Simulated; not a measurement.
# YSi2Ir2: structure and electronic properties, part 3 of 3

This session takes YSi2Ir2 and sets out to find the equilibrium cell and compute bands, density of states and charges.

DFT LDA, scalar-relativistic, plane waves, PAW. Earlier steps stand in the parts before.

## (5) Bands, states and charges

The COD entry's cell or inner coordinates are ideal or old and differ from later refinements, so a difference from it is no clean test against experiment.

Contents of input.yaml:

```yaml
crystal:
  lattice:
    - [-2.0068031301, 2.0068031301, 4.9196093141]
    - [2.0068031301, -2.0068031301, 4.9196093141]
    - [2.0068031301, 2.0068031301, -4.9196093141]
  atoms:
    - { symbol: "Y", position: [0.0, 0.0, 0.0] }
    - { symbol: Si, position: [0.3788581466, 0.3788581466, 0.0] }
    - { symbol: Si, position: [0.6211418534, 0.6211418534, 0.0] }
    - { symbol: Ir, position: [0.75, 0.25, 0.5] }
    - { symbol: Ir, position: [0.25, 0.75, 0.5] }
basis:
  ecutwfc: 420
kpoints:
  mp_grid: { grid: [12, 12, 12] }
  band_path:
    path:
      - [[0.0, 0.0, 0.0], [0.0, 0.0, 0.5], [0.25, 0.25, 0.25], [0.0, 0.5, 0.0], [0.0, 0.0, 0.0], [0.5, 0.5, -0.5], [0.29159952, 0.70840048, -0.29159952]]
      - [[-0.29159952, 0.29159952, 0.29159952], [0.0, 0.0, 0.0]]
      - [[0.0, 0.0, 0.5], [-0.08319904, 0.08319904, 0.5]]
      - [[0.5, 0.5, -0.08319904], [0.5, 0.5, -0.5]]
    npoints: 14
hamiltonian:
  xc: lda
scf:
  occupations: { method: gaussian, width: 0.1 }
  n_extra_bands: 12
output:
  forces: true
  stress: true
  eigenvalues: true
  populations: true
  dos: { projected: true, de: 0.02, nscf_kmesh: { grid: [18, 18, 18] } }
  bader: true
  write_density: true
  write_potential: true
  elf: true
  volumetric_format: npy
```

The run is started by

```console
dft run input.yaml --threads 2 --pin off --max-ram 5120MiB --backend cpu --events-out ev --progress --plain --runs-dir out
```

Output:

```text
Warning: RAYON_NUM_THREADS=2 ignored (pool sized by the plan → 2); use --threads N
scf.n_extra_bands = 12 over 27 filled bands (N_el = 53.0): the run solves 39 bands
Engine: dft, x86_64-unknown-linux-gnu
Pseudopotentials: kind: paw
Pseudopotential: Y, paw, valence charge 11, recommended cutoff 420 eV (normal), Y.paw
Pseudopotential: Si, paw, valence charge 4, recommended cutoff 420 eV (normal), Si.paw
Pseudopotential: Ir, paw, valence charge 17, recommended cutoff 420 eV (normal), Ir.paw
Functional definition: SPW92
  exchange = slater_x
  correlation = pw_c
Crystal: 5 atoms, lattice volume = 79.250 Å³
Basis set: ecut = 420 eV, 1533 PW (Γ)
Bands: 39, of which v1, the nominal top of the filled ones, is band 27 counted from 1 (26 counted from 0)
Symmetry: 16 space group operations
Space group: I4/mmm (ITA 139), of the structure as read, at distance tolerance 4.3e-5 Å
k-points: 163 of 1728
Non-local potential: Y, projectors of the file, l = 0: 3, l = 1: 2, l = 2: 2, l = 3: 1
Non-local potential: Si, projectors of the file, l = 0: 2, l = 1: 2, l = 2: 2
Non-local potential: Ir, projectors of the file, l = 0: 3, l = 1: 2, l = 2: 2, l = 3: 1
PAW form: soft (Blöchl's): semilocal exchange-correlation on the pseudo side does not see the compensation charge
PAW frozen core: Y, regenerated for the run's functional, and the local potential with it (the file was generated under x = pbe(κ = 0.804, μ = 0.2195149727645171), c = pbe(β = 0.06672455060314922))
PAW frozen core: Si, regenerated for the run's functional, and the local potential with it (the file was generated under x = pbe(κ = 0.804, μ = 0.2195149727645171), c = pbe(β = 0.06672455060314922))
PAW frozen core: Ir, regenerated for the run's functional, and the local potential with it (the file was generated under x = pbe(κ = 0.804, μ = 0.2195149727645171), c = pbe(β = 0.06672455060314922))
PAW one-centre angular grid: Y, 590 points (default); XC on 64 Gauss nodes
PAW one-centre angular grid: Si, 110 points (default); XC on 64 Gauss nodes
PAW one-centre angular grid: Ir, 590 points (default); XC on 64 Gauss nodes
Initial density: superposition of atomic densities (neutral atoms: chi_scale 0, normalization atom), corrected by the library's trained network
Initial wavefunctions: pseudopotential atomic-orbital guess
Functional: x = slater, c = lda
SCF iter   1: F=—  HF=-28295.352023 eV  |F-HF|=—  |Δ(HF+E_count)|=         —  Δρ=6.29e-3  dr2=2.55e-2  ethr=1.77e-3  ⟨swp⟩=5.4  Hψ=25576  notcnv=0  defer=174
preconditioner: auto → Kerker (q_TF=auto, 2.551 Å⁻¹)  [metal: Δε(μ)=0.008 eV  Ē_g=12.367 eV  σ=0.100 eV  W_gap=0.05  n_scr=22 (ndim 8)  ℏωp=24.7 eV  f_vac=0.000  D(μ)=1.72/eV (n_scr^D=10)]
SCF iter   2: F=—  HF=-28295.349954 eV  |F-HF|=—  |Δ(HF+E_count)|=   2.07e-3  Δρ=3.40e-3  dr2=7.09e-3  ethr=4.81e-5  ⟨swp⟩=1.2  Hψ=7688  notcnv=0  defer=237
SCF iter   3: F=—  HF=-28295.348919 eV  |F-HF|=—  |Δ(HF+E_count)|=   1.04e-3  Δρ=4.33e-4  dr2=1.94e-4  ethr=1.34e-5  ⟨swp⟩=2.3  Hψ=8144  notcnv=0  defer=237
SCF iter   4: F=—  HF=-28295.348881 eV  |F-HF|=—  |Δ(HF+E_count)|=   3.73e-5  Δρ=8.75e-5  dr2=7.82e-6  ethr=3.66e-7  ⟨swp⟩=2.0  Hψ=6511  notcnv=0  defer=237
SCF iter   5: F=—  HF=-28295.348882 eV  |F-HF|=—  |Δ(HF+E_count)|=   1.62e-7  Δρ=1.38e-5  dr2=3.62e-7  ethr=1.48e-8  ⟨swp⟩=2.0  Hψ=7530  notcnv=0  defer=237
SCF iter   6: F=-28295.348882 eV  HF=-28295.348882 eV  |F-HF|=6.83e-9  |Δ(HF+E_count)|=   9.68e-8  Δρ=2.94e-6  dr2=1.18e-8  ethr=1.89e-10  ⟨swp⟩=12.9  Hψ=40605  notcnv=0
SCF 1 converged in 6 iterations: F = -28295.348882 eV  dr2 = 1.18e-8
NSCF: frozen V_eff on 130 k-points
NSCF: frozen V_eff on 480 k-points
SCF converged after 6 iterations
Free energy (F): -28295.348882 eV
Harris-Foulkes:  -28295.348882 eV  (|F-HF|=6.83e-9)
Internal energy: -28295.340325 eV  (E = F + TS)
E sigma→0 (E₀):  -28295.344603 eV
Entropy (-TS):   -0.008556 eV (-1.711 meV/atom)
Fermi energy:    16.755153 eV
--- Per-component energies (eV) ---
  E_band       = -424.334147
  E_kinetic    = 1649.674134
  E_local      = -4303.704680  (includes V_loc(G=0)·N_el)
  E_nonlocal   = 265.682637
  E_hartree    = 1703.590191
  E_xc         = -822.181252
  E_vxc        = -903.032376  (∫ρ·V_xc dr)
  E_paw        = -21604.126350  (= ΣΔE_a)
  E_vpaw       = -540.131100  (= ΣTr[D̂ρ^β])
  E_aug_tail   = 0.000138  (compensation charges beyond the density's cutoff)
  E_ewald      = -5185.596595
  E_core_change = 1.321452  (= ΣΔE_core)
  E_smearing   = -0.008556  (= −TS)
  E_closure    = 0.000000  (closes the sum)
  Σ components = -28295.348882   (vs F -28295.348882, Δ=0.00e0)
--- Forces (eV/Å), atoms counted from 1 ---
  atom   1  Y      0.00000000     0.00000000    -0.00000000
  atom   2  Si     0.00000000     0.00000000     0.00079226
  atom   3  Si     0.00000000     0.00000000    -0.00079226
  atom   4  Ir     0.00000000     0.00000000     0.00000000
  atom   5  Ir     0.00000000     0.00000000     0.00000000
  max |Σ_I F_I| component: 1.08e-17 eV/Å
--- Stress (GPa, compression-positive) ---
        0.004274       0.000000       0.000000
        0.000000       0.004274       0.000000
        0.000000       0.000000      -0.001409
  P = ⅓ Tr σ = 0.0024 GPa (0.024 kbar)
--- Band table (eV; the first three rows and the last of 163) ---
  k-point 0: bands = ["-75.7444", "-75.7201", "-32.7809", "-32.7809", "-32.5319", "-32.5319", "-32.5034", "-32.4468", "-25.5096", "-5.6132", "-5.5873", "-5.5873", "4.7260", "7.9909", "9.4066", "10.9886", "11.2578", "11.2578", "13.2378", "13.9432", "13.9432", "14.2515", "14.5591", "15.5998", "15.5998", "15.6664", "16.0617", "17.5186", "19.1309", "19.1309", "19.3892", "20.3863", "21.0417", "21.4450", "22.5695", "22.5695", "25.2885", "25.7467", "25.7596"]
  k-point 1: bands = ["-75.7436", "-75.7209", "-32.7831", "-32.7629", "-32.5510", "-32.5302", "-32.5014", "-32.4487", "-25.5087", "-5.6118", "-5.5978", "-5.5944", "4.8759", "8.0583", "9.5364", "10.9231", "11.2857", "11.3606", "12.8931", "13.5393", "14.2705", "14.2900", "14.5577", "15.3148", "15.4780", "15.5528", "16.0020", "17.6526", "18.0147", "19.4149", "19.9506", "20.7447", "21.3331", "21.8290", "22.1279", "23.1922", "24.8607", "25.2536", "25.7033"]
  k-point 2: bands = ["-75.7413", "-75.7231", "-32.7890", "-32.7134", "-32.6032", "-32.5258", "-32.4960", "-32.4537", "-25.5064", "-5.6245", "-5.6138", "-5.6080", "5.2925", "8.2372", "9.7869", "10.7339", "11.5473", "11.6526", "12.4597", "12.5646", "14.2071", "14.4344", "14.6621", "14.8362", "15.0336", "15.4701", "15.8806", "17.2112", "17.8757", "20.1123", "20.1646", "21.2263", "21.4638", "21.5176", "23.1131", "23.7202", "24.0574", "24.2504", "25.1034"]
  k-point 162: bands = ["-75.7444", "-75.7201", "-32.7809", "-32.7809", "-32.5318", "-32.5318", "-32.5041", "-32.4467", "-25.5075", "-5.6455", "-5.5835", "-5.5835", "5.8900", "6.3782", "9.7744", "11.0303", "11.1786", "11.1786", "12.2717", "12.9903", "13.5100", "13.5100", "15.7692", "16.2607", "16.2607", "16.3863", "17.5184", "18.5922", "18.9304", "20.3828", "20.4504", "20.4504", "20.6433", "21.7486", "21.7486", "22.6277", "22.8273", "22.8273", "23.3462"]
--- Löwdin populations: 5 sites ---
  site symbol       q [e]
     0      Y     10.7487
     1     Si      4.1670
     2     Si      4.1670
     3     Ir     16.6898
     4     Ir     16.6898
  spilling = 0.010144 (of n_electrons = 53.000000)
--- Bader charges: 5 sites ---
  site symbol  charge [e]  shift [e]
     0      Y      1.6195     0.0000
     1     Si      0.6949     0.0210
     2     Si      0.6949     0.0210
     3     Ir     -1.5047     0.0210
     4     Ir     -1.5047     0.0210
  estimated error of the sums over rays = 7.5e-4 e
```

Wall time 2.4 min (2 threads of Intel Xeon at 2.50GHz (Skylake/Cascade Lake), shared host); peak memory 1 GiB.

Site by site:

| atom | Löwdin electrons | Bader charge (e) | Bader volume (Å³) |
| --- | --- | --- | --- |
| Y1 | 10.75 | +1.62 | 14.6 |
| Si2 | 4.17 | +0.69 | 11.7 |
| Si3 | 4.17 | +0.69 | 11.7 |
| Ir4 | 16.69 | -1.50 | 20.6 |
| Ir5 | 16.69 | -1.50 | 20.6 |

The Löwdin counts miss 0.54 of the 53 electrons, which the atomic orbitals do not span, so they are no charges.

bands.tsv at the labelled points (eV, zero at the Fermi level; the bands nearest the Fermi level):

| point | band 24 | band 25 | band 26 | band 27 | band 28 | band 29 | band 30 | band 31 |
| --- | --- | --- | --- | --- | --- | --- | --- | --- |
| Γ | -1.16 | -1.16 | -1.09 | -0.69 | 0.76 | 2.38 | 2.38 | 2.63 |
| X | -1.92 | -1.83 | -1.75 | -1.64 | 1.09 | 1.32 | 3.60 | 3.66 |
| P | -1.82 | -1.82 | -1.81 | -1.78 | 1.23 | 1.23 | 3.12 | 4.18 |
| N | -3.15 | -2.45 | -1.54 | -0.13 | 2.00 | 2.17 | 3.06 | 3.66 |
| Γ | -1.16 | -1.16 | -1.09 | -0.69 | 0.76 | 2.38 | 2.38 | 2.63 |
| M | -0.49 | -0.49 | -0.37 | 0.76 | 1.84 | 2.17 | 3.63 | 3.69 |
| S | -2.95 | -2.84 | -0.21 | 0.07 | 0.86 | 2.59 | 2.79 | 3.38 |
| S0 | -2.95 | -2.84 | -0.21 | 0.07 | 0.86 | 2.59 | 2.79 | 3.38 |
| Γ | -1.16 | -1.16 | -1.09 | -0.69 | 0.76 | 2.38 | 2.38 | 2.63 |
| X | -1.92 | -1.83 | -1.75 | -1.64 | 1.09 | 1.32 | 3.60 | 3.66 |
| R | -2.45 | -1.85 | -1.53 | -0.77 | 1.09 | 1.36 | 3.60 | 3.72 |
| G | -2.45 | -1.85 | -1.53 | -0.77 | 1.09 | 1.36 | 3.60 | 3.72 |
| M | -0.49 | -0.49 | -0.37 | 0.76 | 1.84 | 2.17 | 3.63 | 3.69 |

Counts of states by energy window (eV from the Fermi level), total and by projection:

| from | to | total | Y 4d | Si 3p | Ir 6s | Ir 5d |
| --- | --- | --- | --- | --- | --- | --- |
| -8 | -7 | 0.38 | 0.02 | 0.13 | 0.06 | 0.15 |
| -7 | -6 | 2.30 | 0.10 | 0.83 | 0.23 | 0.95 |
| -6 | -5 | 3.39 | 0.14 | 0.93 | 0.11 | 2.08 |
| -5 | -4 | 5.53 | 0.33 | 1.17 | 0.11 | 3.62 |
| -4 | -3 | 4.16 | 0.27 | 0.81 | 0.07 | 2.80 |
| -3 | -2 | 4.53 | 0.23 | 0.56 | 0.04 | 3.45 |
| -2 | -1 | 3.04 | 0.44 | 0.47 | 0.04 | 1.85 |
| -1 | 0 | 1.67 | 0.48 | 0.33 | 0.05 | 0.60 |
| 0 | 1 | 1.78 | 0.57 | 0.34 | 0.03 | 0.69 |
| 1 | 2 | 2.54 | 0.74 | 0.44 | 0.06 | 1.11 |
| 2 | 3 | 2.04 | 1.05 | 0.25 | 0.07 | 0.29 |
| 3 | 4 | 3.03 | 1.60 | 0.33 | 0.17 | 0.25 |
| 4 | 5 | 3.82 | 1.61 | 0.66 | 0.35 | 0.35 |
| 5 | 6 | 3.71 | 0.99 | 1.09 | 0.33 | 0.37 |

Below -8 eV lie 28 or so more states.

The maps below are laid out on this run's own conventional cell (a, b, c = 4.014, 4.014, 9.839 Å).

Density in a lattice plane of the grid's cell (edges 4.01 and 9.84 Å, at 0.000 of the third edge), which holds Y and Si and Ir.

Ten even steps from '0' (0.09 e/Å³) to '9' (9.04 e/Å³):
```
3200000002
0000000000
0000000000
0001474100
0002898200
0001474100
0000000000
0000000000
0000000000
0000000000
0000000000
0000000000
0000000000
0001474100
0002898200
0001474100
0000000000
0000000000
3200000002
3310000013
```
Columns run along the first of these edges and rows up along the second, over one cell in 10 and 20 even steps from the bottom left corner. Atoms in the plane (fractional): Y at (0.00, 0.00), Si at (0.00, 0.38), Si at (0.00, 0.62), Ir at (0.50, 0.75), Ir at (0.50, 0.25).

ELF in the same plane.

Values, 12 rows by 6 columns:
```
0.74 0.36 0.23 0.39 0.23 0.36
0.09 0.24 0.35 0.46 0.35 0.24
0.30 0.33 0.63 0.33 0.63 0.33
0.17 0.62 0.40 0.46 0.40 0.62
0.30 0.52 0.51 0.39 0.51 0.52
0.88 0.71 0.30 0.17 0.30 0.71
0.30 0.52 0.51 0.39 0.51 0.52
0.17 0.62 0.40 0.46 0.40 0.62
0.30 0.33 0.63 0.33 0.63 0.33
0.09 0.24 0.35 0.46 0.35 0.24
0.74 0.36 0.23 0.39 0.23 0.36
0.34 0.84 0.10 0.17 0.10 0.84
```
Columns run along the first of these edges and rows up along the second, over one cell in 6 and 12 even steps from the bottom left corner. Atoms in the plane (fractional): Y at (0.00, 0.00), Si at (0.00, 0.38), Si at (0.00, 0.62), Ir at (0.50, 0.75), Ir at (0.50, 0.25).

Both are smooth fields of the valence electrons: close to the nuclei they are not physical.

Outside the cores ELF peaks at 0.88 on the Si–Si line, 1.2 Å from Si; 0.68 on the Si–Ir line, 0.9 Å from Si.

## (6) Outcome

The summary covers parts 1 to 3. Changes of volume or cell count from the first structure of part 1.

| quantity | value |
| --- | --- |
| relaxed cell (conventional) | a = 4.014 Å, b = 4.014 Å, c = 9.839 Å, α = 90.00°, β = 90.00°, γ = 90.00° |
| space group (0.01 Å) | I4/mmm (No. 139) |
| volume | 15.85 Å³/atom |
| formation energy (elements from runs with the same settings, not shown) | -1.14 eV/atom |
| gap | none (metal) |
| states at the Fermi level | 1.98 per eV per cell |
| Bader charges | Y +1.62, Si +0.69, Ir -1.50 e |

What this shows: The cell shrank by 2.4 % in volume on relaxing. LDA usually gives cells that are too small. A measured lattice constant a of YSi2Ir2 is 4.0483 Å (300 K; powder; “Superconductivity in the YIr2Si2 and LaIr2Si2 Polymorphs”, 2012, arxiv:1205.6667); the calculated 4.014 Å misses it by -0.9 %. That is the cell relaxed with LDA, without thermal expansion or zero-point motion. There is no gap at this level. Of the projected weight within 0.25 eV of the Fermi level, the largest part is Ir 5d (36 %) and Y 4d (34 %). Bader charges reach 1.6 e, so charge transfer in this metal is strong. Spin-orbit coupling is left out, which matters for the bands of Ir.
